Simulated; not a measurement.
# TlMoCl: a trial structure relaxed, part 2 of 2

Where does this trial cell of TlMoCl go when cell and atoms are let free?

DFT PBE, scalar-relativistic, plane waves, PAW.

**4. Coarse relaxation, continued**

The end of the coarse run is made exact in the group found at a tolerance of 0.06 Å and reduced to its primitive cell.

Input file input.yaml:

```yaml
crystal:
  lattice:
    - [5.0381466993, 0.0, 0.0]
    - [-2.5190733496, 4.3631630296, 0.0]
    - [0.0, 0.0, 3.2511855079]
  atoms:
    - { symbol: Tl, position: [0.6666666667, 0.3333333333, 0.5] }
    - { symbol: Mo, position: [0.3333333333, 0.6666666667, 0.5], spin: 2.96 }
    - { symbol: Cl, position: [0.0, 0.0, 0.0] }
basis:
  ecutwfc: 420
kpoints:
  mp_grid: { grid: [6, 6, 6] }
hamiltonian:
  xc: pbe
scf:
  occupations: { method: gaussian, width: 0.1 }
  lower_state_search: "off"
output:
  forces: true
  stress: true
  eigenvalues: true
  populations: true
magnetization:
  spin_polarized: true
relax:
  adjacent_minimum: "off"
  f_tol: 0.04
  max_steps: 70
  cell: { stress_tol: 0.4 }
```

Command:

```bash
$ dft run input.yaml --threads 1 --pin off --max-ram 2560MiB --backend cpu --events-out ev --progress --plain --runs-dir out
```

Standard output, cut to the lines that bear on the results:

```text
[...]
relax step   2: F+E_penalty+E_count = -17476.40163766 eV  Δ(F+E_penalty+E_count) = -2.619e-10 eV  max|allowed force component| = 5.628e-17 eV/Å  Δτ_max = 0.0000 Å  P = +0.131 GPa  Ω = 71.468 Å³  stress off target by 3.86e-1 GPa  SCF on the basis re-selected at this cell (its energy is not [...]
SCF converged after 3 iterations
Magnetization: 3.4091 μB (18.7045 up, 15.2955 down)
Absolute magnetization: 3.4767 μB (∫|ρ↑−ρ↓|, with the PAW one-centre terms)
Spin contamination: 0.0697 ħ² per cell (⟨S²⟩ above its minimum at these occupations)
Per-site moments (μB) at R_I (Å): [(0.052405193655617716, 1.1998698331381465), (2.6072698693453864, 1.1998698331381465), (0.10064815118701172, 1.34111402200875)]
Free energy (F): -17476.401638 eV
[...]
E sigma→0 (E₀):  -17476.389035 eV
Entropy (-TS):   -0.025205 eV (-8.402 meV/atom)
Fermi energy:    10.181562 eV
[...]
       -0.000000       0.385574       0.000000
        0.000000       0.000000      -0.376924
  P = ⅓ Tr σ = 0.1314 GPa (1.314 kbar)
--- Band table (eV; the first three rows and the last of 56) ---
[... band rows left out ...]
[...]
--- Relaxed structure (1 steps of the walk, 1 accepted, 1 SCFs on fresh bases) ---
  F+E_penalty+E_count = -17476.40163766 eV   max|allowed force component| = 5.628e-17 eV/Å   (the final SCF, on the basis selected at the relaxed cell)
  cell:  # Å, volume = 71.4684 Å³
    - [5.0381466993077835, -2.886746816976734e-11, 0.0]
    - [-2.5190733496288917, 4.363163029607693, 0.0]
    - [0.0, 0.0, 3.2511855079]
  atoms:
    - { symbol: Tl, position: [0.6666666666666667, 0.3333333333333333, 0.5] }
    - { symbol: Mo, position: [0.33333333333333337, 0.6666666666666666, 0.5] }
    - { symbol: Cl, position: [0.0, 0.0, 0.0] }
--- Löwdin populations: 3 sites ---
  site symbol       q [e]    m [muB]
     0     Tl     13.0583     0.0528
     1     Mo     13.5879     3.2357
     2     Cl      7.2467     0.0991
  spilling = 0.003148 (of n_electrons = 34.000000)
```

Wall time 23 s (1 thread of AMD EPYC 7B13 (Zen 3), shared host); peak memory 0.47 GiB.

Site by site:

```csv
atom,moment in the atom's sphere (μB),Löwdin electrons
Tl1,0.05,13.06
Mo2,2.61,13.59
Cl3,0.10,7.25
```

**5. Relaxation on the finer mesh**

The end of the coarse run is made exact in the group found at a tolerance of 0.06 Å and reduced to its primitive cell.

Input file input.yaml:

```yaml
crystal:
  lattice:
    - [5.0381466993, 0.0, 0.0]
    - [-2.5190733497, 4.3631630296, 0.0]
    - [0.0, 0.0, 3.2511855079]
  atoms:
    - { symbol: Tl, position: [0.6666666667, 0.3333333333, 0.5] }
    - { symbol: Mo, position: [0.3333333333, 0.6666666667, 0.5], spin: 2.87 }
    - { symbol: Cl, position: [0.0, 0.0, 0.0] }
basis:
  ecutwfc: 420
kpoints:
  mp_grid: { grid: [12, 12, 14] }
hamiltonian:
  xc: pbe
scf:
  occupations: { method: gaussian, width: 0.1 }
output:
  forces: true
  stress: true
  eigenvalues: true
  populations: true
  write_density: true
  write_potential: true
  elf: true
  volumetric_format: npy
magnetization:
  spin_polarized: true
relax:
  adjacent_minimum: "off"
  f_tol: 0.01
  max_steps: 80
  cell: { stress_tol: 0.05 }
```

Command:

```bash
$ dft run input.yaml --threads 1 --pin off --max-ram 2560MiB --backend cpu --events-out ev --progress --plain --runs-dir out
```

Standard output:

```text
Warning: RAYON_NUM_THREADS=1 ignored (pool sized by the plan → 1); use --threads N
Engine: dft, x86_64-unknown-linux-gnu
Pseudopotentials: kind: paw
Pseudopotential: Tl, paw, valence charge 13, recommended cutoff 420 eV (normal), Tl.paw
Pseudopotential: Mo, paw, valence charge 14, recommended cutoff 420 eV (normal), Mo.paw
Pseudopotential: Cl, paw, valence charge 7, recommended cutoff 420 eV (normal), Cl.paw
Functional definition: PBE
  parameter kappa = 0.804
  parameter beta = 0.06672455060314922
  exchange = pbe_x(kappa = kappa, mu = beta*pi^2/3)
  correlation = pbe_c(beta = beta)
Crystal: 3 atoms, lattice volume = 71.468 Å³
Basis set: ecut = 420 eV, 1385 PW (Γ), exchange–correlation on 72×72×48 points (8 copies of the dense FFT grid, shifted against one another)
Bands: 23, of which v1, the nominal top of the filled ones, is band 17 counted from 1 (16 counted from 0)
Symmetry: 12 space group operations
Space group: P-6m2 (ITA 187), of the structure as read, at distance tolerance 4.1e-5 Å
Magnetic group: BNS 187.209 (UNI 1439), of the structure as read, at distance tolerance 4.1e-5 Å
k-points: 152 of 2016 (time reversal used)
Non-local potential: Tl, projectors of the file, l = 0: 2, l = 1: 2, l = 2: 2, l = 3: 1
Non-local potential: Mo, projectors of the file, l = 0: 3, l = 1: 2, l = 2: 2, l = 3: 1
Non-local potential: Cl, projectors of the file, l = 0: 2, l = 1: 2, l = 2: 2
PAW form: soft (Blöchl's): semilocal exchange-correlation on the pseudo side does not see the compensation charge
PAW one-centre angular grid: Tl, 590 points (default); XC on 64 Gauss nodes
PAW one-centre angular grid: Mo, 590 points (default); XC on 64 Gauss nodes
PAW one-centre angular grid: Cl, 110 points (default); XC on 64 Gauss nodes
Initial density: superposition of atomic densities (chi_scale 0.1, normalization cell, long waves kept (reshape's long-wave potential 0.02 eV rms))
Starting moments: Σ|m| = 2.87 μB on 1 of 3 sites
Initial wavefunctions: pseudopotential atomic-orbital guess
Functional: x = pbe(κ = 0.804, μ = 0.2195149727645171), c = pbe(β = 0.06672455060314922)
SCF iter   1: F=—  HF=-17478.223930 eV  |F-HF|=—  |Δ(HF+E_count)|=         —  Δρ=3.62e-2 (↑3.62e-2 ↓3.22e-2)  dr2=7.58e0  dr2_m=4.07e-2  M=2.403 μB ∫|m|=2.610 μB  β_m=0.30  ethr=3.10e-3  ⟨swp⟩=5.9  Hψ=28579  notcnv=0
Mixer restart at iter 1: flushing history
preconditioner: auto → Kerker (q_TF=auto, 2.411 Å⁻¹)  [metal: Δε(μ)=0.000 eV  Ē_g=10.708 eV  σ=0.100 eV  W_gap=0.00  n_scr=20 (ndim 8)  ℏωp=22.4 eV  f_vac=0.000  D(μ)=4.25/eV (n_scr^D=44)]
spin=Collinear: Kerker preconditioning applied to the charge; magnetization (m = ρ↑ − ρ↓) channel mixes plain (no charge-response kernel on spin).
SCF iter   2: F=—  HF=-17477.208520 eV  |F-HF|=—  |Δ(HF+E_count)|=    1.02e0  Δρ=2.21e-2 (↑2.21e-2 ↓2.03e-2)  dr2=3.18e0  dr2_m=1.92e-2  M=2.459 μB ∫|m|=2.608 μB  β_m=0.54  ethr=3.10e-3  ⟨swp⟩=2.6  Hψ=13907  notcnv=0  defer=236
SCF iter   3: F=—  HF=-17476.442832 eV  |F-HF|=—  |Δ(HF+E_count)|=   7.66e-1  Δρ=5.91e-3 (↑5.81e-3 ↓5.91e-3)  dr2=2.19e-1  dr2_m=3.69e-3  M=2.521 μB ∫|m|=2.645 μB  β_m=0.67  ethr=3.10e-3  ⟨swp⟩=2.7  Hψ=12788  notcnv=0  defer=238
SCF iter   4: F=—  HF=-17476.408727 eV  |F-HF|=—  |Δ(HF+E_count)|=         —  Δρ=7.54e-3 (↑7.54e-3 ↓4.08e-3)  dr2=5.45e-2  dr2_m=1.73e-2  M=2.793 μB ∫|m|=2.903 μB  β_m=0.67  ethr=6.43e-4  ⟨swp⟩=2.1  Hψ=10659  notcnv=0  defer=243
Mixer restart at iter 4: flushing history
SCF iter   5: F=—  HF=-17476.417257 eV  |F-HF|=—  |Δ(HF+E_count)|=   8.53e-3  Δρ=5.94e-3 (↑5.94e-3 ↓3.58e-3)  dr2=2.52e-2  dr2_m=1.25e-2  M=2.961 μB ∫|m|=3.065 μB  β_m=0.48  ethr=1.60e-4  ⟨swp⟩=2.1  Hψ=9552  notcnv=0  defer=243
SCF iter   6: F=—  HF=-17476.417568 eV  |F-HF|=—  |Δ(HF+E_count)|=   3.11e-4  Δρ=2.63e-3 (↑2.63e-3 ↓2.13e-3)  dr2=3.73e-3  dr2_m=3.09e-3  M=3.191 μB ∫|m|=3.290 μB  β_m=0.87  ethr=7.41e-5  ⟨swp⟩=2.1  Hψ=11313  notcnv=0  defer=242
SCF iter   7: F=—  HF=-17476.418307 eV  |F-HF|=—  |Δ(HF+E_count)|=         —  Δρ=6.32e-4 (↑4.75e-4 ↓6.32e-4)  dr2=2.81e-4  dr2_m=1.59e-4  M=3.352 μB ∫|m|=3.447 μB  β_m=0.87  ethr=1.10e-5  ⟨swp⟩=2.0  Hψ=13205  notcnv=0  defer=241
Mixer restart at iter 7: flushing history
SCF iter   8: F=—  HF=-17476.418475 eV  |F-HF|=—  |Δ(HF+E_count)|=   1.68e-4  Δρ=4.50e-4 (↑4.50e-4 ↓4.48e-4)  dr2=9.22e-5  dr2_m=1.15e-4  M=3.375 μB ∫|m|=3.469 μB  β_m=0.73  ethr=8.26e-7  ⟨swp⟩=2.6  Hψ=10955  notcnv=0  defer=241
SCF iter   9: F=—  HF=-17476.418574 eV  |F-HF|=—  |Δ(HF+E_count)|=   9.84e-5  Δρ=2.90e-4 (↑2.90e-4 ↓2.44e-4)  dr2=3.52e-5  dr2_m=4.11e-5  M=3.399 μB ∫|m|=3.492 μB  β_m=0.97  ethr=2.71e-7  ⟨swp⟩=2.4  Hψ=12028  notcnv=0  defer=241
SCF iter  10: F=—  HF=-17476.418585 eV  |F-HF|=—  |Δ(HF+E_count)|=   1.09e-5  Δρ=4.09e-5 (↑4.06e-5 ↓4.09e-5)  dr2=6.77e-6  dr2_m=2.11e-7  M=3.422 μB ∫|m|=3.515 μB  β_m=0.98  ethr=1.04e-7  ⟨swp⟩=2.0  Hψ=12203  notcnv=0  defer=245
SCF iter  11: F=—  HF=-17476.418589 eV  |F-HF|=—  |Δ(HF+E_count)|=   4.60e-6  Δρ=1.05e-5 (↑1.05e-5 ↓9.44e-6)  dr2=3.77e-7  dr2_m=3.03e-8  M=3.426 μB ∫|m|=3.518 μB  β_m=0.99  ethr=1.99e-8  ⟨swp⟩=2.0  Hψ=10615  notcnv=0  defer=245
SCF iter  12: F=—  HF=-17476.418589 eV  |F-HF|=—  |Δ(HF+E_count)|=   9.62e-8  Δρ=5.08e-6 (↑5.08e-6 ↓3.22e-6)  dr2=1.07e-7  dr2_m=3.93e-9  M=3.427 μB ∫|m|=3.519 μB  β_m=1.00  ethr=1.11e-9  ⟨swp⟩=2.0  Hψ=10675  notcnv=0  defer=245
SCF iter  13: F=-17476.418589 eV  HF=-17476.418589 eV  |F-HF|=3.02e-8  |Δ(HF+E_count)|=   1.47e-8  Δρ=3.57e-6 (↑3.57e-6 ↓2.19e-6)  dr2=3.95e-8  dr2_m=1.06e-9  M=3.426 μB ∫|m|=3.518 μB  ethr=2.94e-10  ⟨swp⟩=10.5  Hψ=40415  notcnv=0
SCF 1 converged in 13 iterations: F = -17476.418589 eV  dr2 = 3.95e-8
relax step   1: F+E_penalty+E_count = -17476.41858919 eV  Δ(F+E_penalty+E_count) = +0.000e0 eV  max|allowed force component| = 6.168e-17 eV/Å  Δτ_max = 0.0000 Å  P = +0.147 GPa  Ω = 71.468 Å³  (13 SCF iters, dr2 threshold 1.00e-7 eV, accepted)
[... 17 lines left out ...]
relax step   2: F+E_penalty+E_count = -17476.41885568 eV  Δ(F+E_penalty+E_count) = -2.665e-4 eV  max|allowed force component| = 3.084e-17 eV/Å  Δτ_max = 0.0000 Å  P = +0.152 GPa  Ω = 71.693 Å³  energy of the carried Pulay correction = -4.357e-5 eV  (9 SCF iters, dr2 threshold 1.19e-7 eV, accepted)
[... 15 lines left out ...]
relax step   3: F+E_penalty+E_count = -17476.41909888 eV  Δ(F+E_penalty+E_count) = -2.432e-4 eV  max|allowed force component| = 8.250e-17 eV/Å  Δτ_max = 0.0000 Å  P = -0.033 GPa  Ω = 73.299 Å³  energy of the carried Pulay correction = -3.468e-4 eV  (10 SCF iters, dr2 threshold 7.80e-8 eV, accepted)
[... 12 lines left out ...]
relax step   4: F+E_penalty+E_count = -17476.41945235 eV  Δ(F+E_penalty+E_count) = -3.535e-4 eV  max|allowed force component| = 3.084e-17 eV/Å  Δτ_max = 0.0000 Å  P = +0.004 GPa  Ω = 73.060 Å³  energy of the carried Pulay correction = -3.008e-4 eV  (8 SCF iters, dr2 threshold 9.56e-8 eV, accepted)
[... 10 lines left out ...]
relax step   5: F+E_penalty+E_count = -17476.41947764 eV  Δ(F+E_penalty+E_count) = -2.529e-5 eV  max|allowed force component| = 2.621e-17 eV/Å  Δτ_max = 0.0000 Å  P = -0.008 GPa  Ω = 73.096 Å³  energy of the carried Pulay correction = -3.066e-4 eV  (6 SCF iters, dr2 threshold 1.51e-8 eV, accepted)
[... 11 lines left out ...]
relax step   6: F+E_penalty+E_count = -17476.41978628 eV  Δ(F+E_penalty+E_count) = -3.086e-4 eV  max|allowed force component| = 2.159e-17 eV/Å  Δτ_max = 0.0000 Å  P = -0.009 GPa  Ω = 73.096 Å³  stress off target by 8.86e-3 GPa  SCF on the basis re-selected at this cell (its energy is not comparable with the rows above)  (8 SCF iters)
basis re-selected at this cell: Δ(F+E_penalty+E_count) = -3.086e-4 eV, ΔP = -0.001 GPa vs the last step (what re-selecting the basis moved, of the pressure what is left beyond the Pulay correction that the steps carried, after the strain that the cell walked since its last selection, with what the two solves' SCF thresholds leave and, on support functions, any second-order correction that the steps lacked; it is no measure of the basis error at this ecutwfc). This SCF's stress stands 8.86e-3 GPa from its target on what of the cell is left free (relax.cell.stress_tol is 5.00e-2 GPa) and its largest allowed force component is 2.16e-17 eV/Å (relax.f_tol is 1.00e-2 eV/Å): within both
SCF converged after 8 iterations
Magnetization: 3.7475 μB (18.8738 up, 15.1262 down)
Absolute magnetization: 3.8316 μB (∫|ρ↑−ρ↓|, with the PAW one-centre terms)
Spin contamination: 0.0770 ħ² per cell (⟨S²⟩ above its minimum at these occupations)
Per-site moments (μB) at R_I (Å): [(0.06044085006279555, 1.2104307750219792), (2.851672153182943, 1.2104307750219792), (0.11893076814881266, 1.3478247034871205)]
Free energy (F): -17476.419786 eV
Harris-Foulkes:  -17476.419786 eV  (|F-HF|=3.64e-12)
Internal energy: -17476.401283 eV  (E = F + TS)
E sigma→0 (E₀):  -17476.410535 eV
Entropy (-TS):   -0.018503 eV (-6.168 meV/atom)
Fermi energy:    9.878097 eV
--- Per-component energies (eV) ---
  E_band       = -182.289714
  E_kinetic    = 934.088917
  E_local      = -2323.758357  (includes V_loc(G=0)·N_el)
  E_nonlocal   = 494.333099
  E_hartree    = 808.987952
  E_xc         = -517.970609
  E_vxc        = -488.614488  (∫ρ·V_xc dr)
  E_paw        = -14026.812500  (= ΣΔE_a)
  E_vpaw       = -416.315027  (= ΣTr[D̂ρ^β])
  E_aug_tail   = 0.000173  (compensation charges beyond the density's cutoff)
  E_ewald      = -2845.269958
  E_smearing   = -0.018503  (= −TS)
  E_closure    = -0.000000  (closes the sum)
  Σ components = -17476.419786   (vs F -17476.419786, Δ=0.00e0)
--- Forces (eV/Å), atoms counted from 1 ---
  atom   1  Tl     0.00000000     0.00000000    -0.00000000
  atom   2  Mo     0.00000000    -0.00000000     0.00000000
  atom   3  Cl    -0.00000000    -0.00000000     0.00000000
  max |Σ_I F_I| component: 2.11e-17 eV/Å
--- Stress (GPa, compression-positive) ---
       -0.008860      -0.000000       0.000000
       -0.000000      -0.008860      -0.000000
        0.000000      -0.000000      -0.008550
  P = ⅓ Tr σ = -0.0088 GPa (-0.088 kbar)
--- Band table (eV; the first three rows and the last of 304) ---
  k-point 0 ↑: bands = ["-51.6562", "-25.9446", "-25.9446", "-25.6261", "-5.8900", "-2.0698", "-1.7490", "-1.7490", "-1.4869", "-1.4869", "2.4324", "5.1982", "5.1982", "7.4746", "7.6801", "8.4766", "8.4766", "9.6468", "9.6468", "11.9370", "11.9370", "12.4751", "17.7350"]
  k-point 1 ↑: bands = ["-51.6557", "-25.9438", "-25.9438", "-25.6340", "-5.8653", "-2.0371", "-1.7462", "-1.7462", "-1.5031", "-1.5031", "2.4741", "5.2373", "5.2373", "7.4325", "7.6877", "8.4265", "8.4265", "9.6030", "9.6030", "12.0497", "12.0497", "12.5291", "17.0132"]
  k-point 2 ↑: bands = ["-51.6541", "-25.9417", "-25.9417", "-25.6564", "-5.7948", "-1.9464", "-1.7383", "-1.7383", "-1.5481", "-1.5481", "2.5952", "5.3490", "5.3490", "7.1092", "7.9689", "8.2939", "8.2939", "9.4878", "9.4878", "12.3587", "12.3587", "12.6715", "15.6672"]
  k-point 151 ↓: bands = ["-49.7433", "-23.8048", "-23.8036", "-23.6825", "-5.2206", "-1.7986", "-1.7266", "-1.6806", "-1.6551", "-1.3753", "4.9186", "5.2073", "5.4458", "6.2613", "9.5986", "10.1422", "10.4417", "11.1663", "11.5284", "11.8147", "13.8477", "14.0848", "14.1090"]
--- Relaxed structure (5 steps of the walk, 5 accepted, 1 SCFs on fresh bases) ---
  F+E_penalty+E_count = -17476.41978628 eV   max|allowed force component| = 2.159e-17 eV/Å   (the final SCF, on the basis selected at the relaxed cell)
  cell:  # Å, volume = 73.0960 Å³
    - [5.082491154867979, 2.9121750842656284e-11, -1.2870147701612697e-18]
    - [-2.5412455774592093, 4.401566454610818, 6.435073850870309e-19]
    - [-8.305283706360663e-19, 7.337930973670909e-33, 3.2674538266354434]
  atoms:
    - { symbol: Tl, position: [0.6666666666666666, 0.3333333333333333, 0.49999999999999994] }
    - { symbol: Mo, position: [0.3333333333333333, 0.6666666666666666, 0.49999999999999994] }
    - { symbol: Cl, position: [2.548077790312749e-34, -4.216354786265754e-34, 7.40472183034254e-35] }
--- Löwdin populations: 3 sites ---
  site symbol       q [e]    m [muB]
     0     Tl     13.0607     0.0748
     1     Mo     13.5692     3.5308
     2     Cl      7.2652     0.1169
  spilling = 0.003085 (of n_electrons = 34.000000)
```

Run time: 4.5 min. Hardware: 1 thread of AMD EPYC 7B13 (Zen 3), shared host; peak memory 0.79 GiB.

Relaxation path:

```
step  E - E(step 1) (eV/cell)  largest force component (eV/Å)  pressure (GPa)  volume (Å³)
   1                   0.0000                          0.0000            0.15        71.47
   2                  -0.0003                          0.0000            0.15        71.69
   3                  -0.0005                          0.0000           -0.03        73.30
   4                  -0.0009                          0.0000            0.00        73.06
   5                  -0.0009                          0.0000           -0.01        73.10
   6                  -0.0012                          0.0000           -0.01        73.10
```

Step 1 is the start. Step 6 repeats the geometry before it on a plane-wave basis chosen anew for that cell, so its energy need not be comparable with the rows above.

|  | before | after | change |
| --- | --- | --- | --- |
| a (Å) | 5.038 | 5.082 | +0.9 % |
| b (Å) | 5.038 | 5.082 | +0.9 % |
| c (Å) | 3.251 | 3.267 | +0.5 % |
| volume (Å³/atom) | 23.82 | 24.37 | +2.3 % |
| shortest distance (Å) | 2.909 | 2.934 | +0.9 % |
| space group (0.01 Å) | P-6m2 | P-6m2 | same |

The run keeps the 12 symmetry operations of the start, so it could not have lowered the symmetry.

Site by site:

```csv
atom,moment in the atom's sphere (μB),Löwdin electrons
Tl1,0.06,13.06
Mo2,2.85,13.57
Cl3,0.12,7.27
```

Density in a lattice plane of the grid's cell (edges 5.08 and 5.08 Å, at 0.500 of the third edge), which holds Tl and Mo.

Values in e/Å³, 12 rows by 12 columns:
```
0.08 0.07 0.06 0.10 0.23 0.42 0.41 0.21 0.10 0.06 0.06 0.08
0.06 0.06 0.10 0.37 1.41 2.26 1.29 0.32 0.10 0.06 0.06 0.06
0.07 0.10 0.37 2.39 5.42 5.52 2.19 0.32 0.10 0.07 0.06 0.06
0.12 0.23 1.41 5.42 6.51 5.49 1.29 0.22 0.12 0.12 0.13 0.12
0.21 0.42 2.26 5.52 5.49 2.29 0.41 0.21 0.28 0.42 0.41 0.27
0.26 0.41 1.29 2.19 1.29 0.41 0.26 0.48 1.21 1.80 1.21 0.48
0.21 0.21 0.32 0.32 0.22 0.21 0.48 1.92 4.72 4.65 1.89 0.49
0.12 0.10 0.10 0.10 0.12 0.28 1.21 4.72 8.23 4.77 1.29 0.28
0.07 0.06 0.06 0.07 0.12 0.42 1.80 4.65 4.77 1.95 0.45 0.12
0.06 0.06 0.06 0.06 0.13 0.41 1.21 1.89 1.29 0.45 0.13 0.07
0.08 0.08 0.06 0.06 0.12 0.27 0.48 0.49 0.28 0.12 0.07 0.07
0.09 0.08 0.06 0.07 0.12 0.21 0.26 0.21 0.12 0.07 0.06 0.08
```
Columns run along the first of these edges and rows up along the second, over one cell in 12 and 12 even steps from the bottom left corner. Atoms in the plane (fractional): Tl at (0.67, 0.33), Mo at (0.33, 0.67).

ELF in the same plane.

Values, 12 rows by 12 columns:
```
0.06 0.05 0.06 0.11 0.20 0.28 0.28 0.19 0.11 0.06 0.05 0.06
0.05 0.06 0.08 0.23 0.52 0.63 0.53 0.21 0.08 0.06 0.05 0.05
0.08 0.11 0.23 0.65 0.68 0.71 0.68 0.22 0.11 0.08 0.06 0.06
0.21 0.20 0.52 0.68 0.38 0.69 0.53 0.20 0.21 0.20 0.19 0.20
0.31 0.28 0.63 0.71 0.69 0.63 0.28 0.31 0.32 0.34 0.34 0.32
0.34 0.28 0.53 0.68 0.53 0.28 0.34 0.35 0.40 0.36 0.40 0.35
0.32 0.19 0.21 0.22 0.20 0.31 0.35 0.34 0.08 0.07 0.34 0.35
0.21 0.11 0.08 0.11 0.21 0.32 0.40 0.08 0.02 0.08 0.38 0.32
0.08 0.06 0.06 0.08 0.20 0.34 0.36 0.07 0.08 0.33 0.34 0.19
0.05 0.05 0.05 0.06 0.19 0.34 0.40 0.34 0.38 0.34 0.19 0.06
0.06 0.06 0.05 0.06 0.20 0.32 0.35 0.35 0.32 0.19 0.06 0.05
0.06 0.06 0.05 0.08 0.21 0.31 0.34 0.32 0.21 0.08 0.05 0.06
```
Columns run along the first of these edges and rows up along the second, over one cell in 12 and 12 even steps from the bottom left corner. Atoms in the plane (fractional): Tl at (0.67, 0.33), Mo at (0.33, 0.67).

Both are smooth fields of the valence electrons: close to the nuclei they are not physical.

Spin density (up less down) in a lattice plane of the grid's cell (edges 5.08 and 5.08 Å, at 0.500 of the third edge), which holds Tl and Mo.

Values in e/Å³, 12 rows by 12 columns:
```
0.00 0.00 0.01 0.04 0.10 0.17 0.17 0.10 0.04 0.01 0.00 0.00
0.00 0.01 0.04 0.15 0.36 0.47 0.36 0.14 0.04 0.01 0.00 0.00
0.01 0.04 0.15 0.48 0.64 0.65 0.48 0.14 0.04 0.01 0.00 0.00
0.03 0.10 0.36 0.64 0.71 0.65 0.36 0.10 0.03 0.01 0.00 0.01
0.06 0.17 0.47 0.65 0.65 0.47 0.17 0.06 0.02 0.01 0.01 0.02
0.07 0.17 0.36 0.48 0.36 0.17 0.07 0.02 0.01 0.01 0.01 0.02
0.06 0.10 0.14 0.14 0.10 0.06 0.02 0.00 0.03 0.03 0.00 0.02
0.03 0.04 0.04 0.04 0.03 0.02 0.01 0.03 0.04 0.03 0.01 0.02
0.01 0.01 0.01 0.01 0.01 0.01 0.01 0.03 0.03 0.01 0.01 0.01
0.00 0.00 0.00 0.00 0.00 0.01 0.01 0.00 0.01 0.01 0.00 0.00
0.00 0.00 0.00 0.00 0.01 0.02 0.02 0.02 0.02 0.01 0.00 0.00
0.00 0.00 0.00 0.01 0.03 0.06 0.07 0.06 0.03 0.01 0.00 0.00
```
Columns run along the first of these edges and rows up along the second, over one cell in 12 and 12 even steps from the bottom left corner. Atoms in the plane (fractional): Tl at (0.67, 0.33), Mo at (0.33, 0.67).

The highest ELF values outside the cores: 0.88 in the shell around Cl, 0.8 Å from Cl.

**6. Summary of results**

This closing draws on all 2 parts. Changes of volume or cell count from the first structure of part 1.

| quantity | value |
| --- | --- |
| symmetry at the end (tolerance 0.05 Å) | space group P-6m2 (No. 187) |
| conventional cell | a = 5.082 Å, b = 5.082 Å, c = 3.267 Å, α = 90.00°, β = 90.00°, γ = 120.00° |
| volume | 24.37 Å³/atom |
| energy over the elements (uncorrected; H, N, O, F and Cl as molecules) | +1.07 eV/atom |
| gap on the mesh | none (metal) |
| total moment | 3.75 μB/cell |

In words: The space group P-6m2 (No. 187) is kept, and the volume per atom shrinks by 12.3 % from the first guess. With a positive formation energy it can't be a ground state. No finished test with a distortion of lower symmetry is shown, so the end may be a saddle point. The runs treat Tl without spin-orbit coupling. Other magnetic orders were not searched.
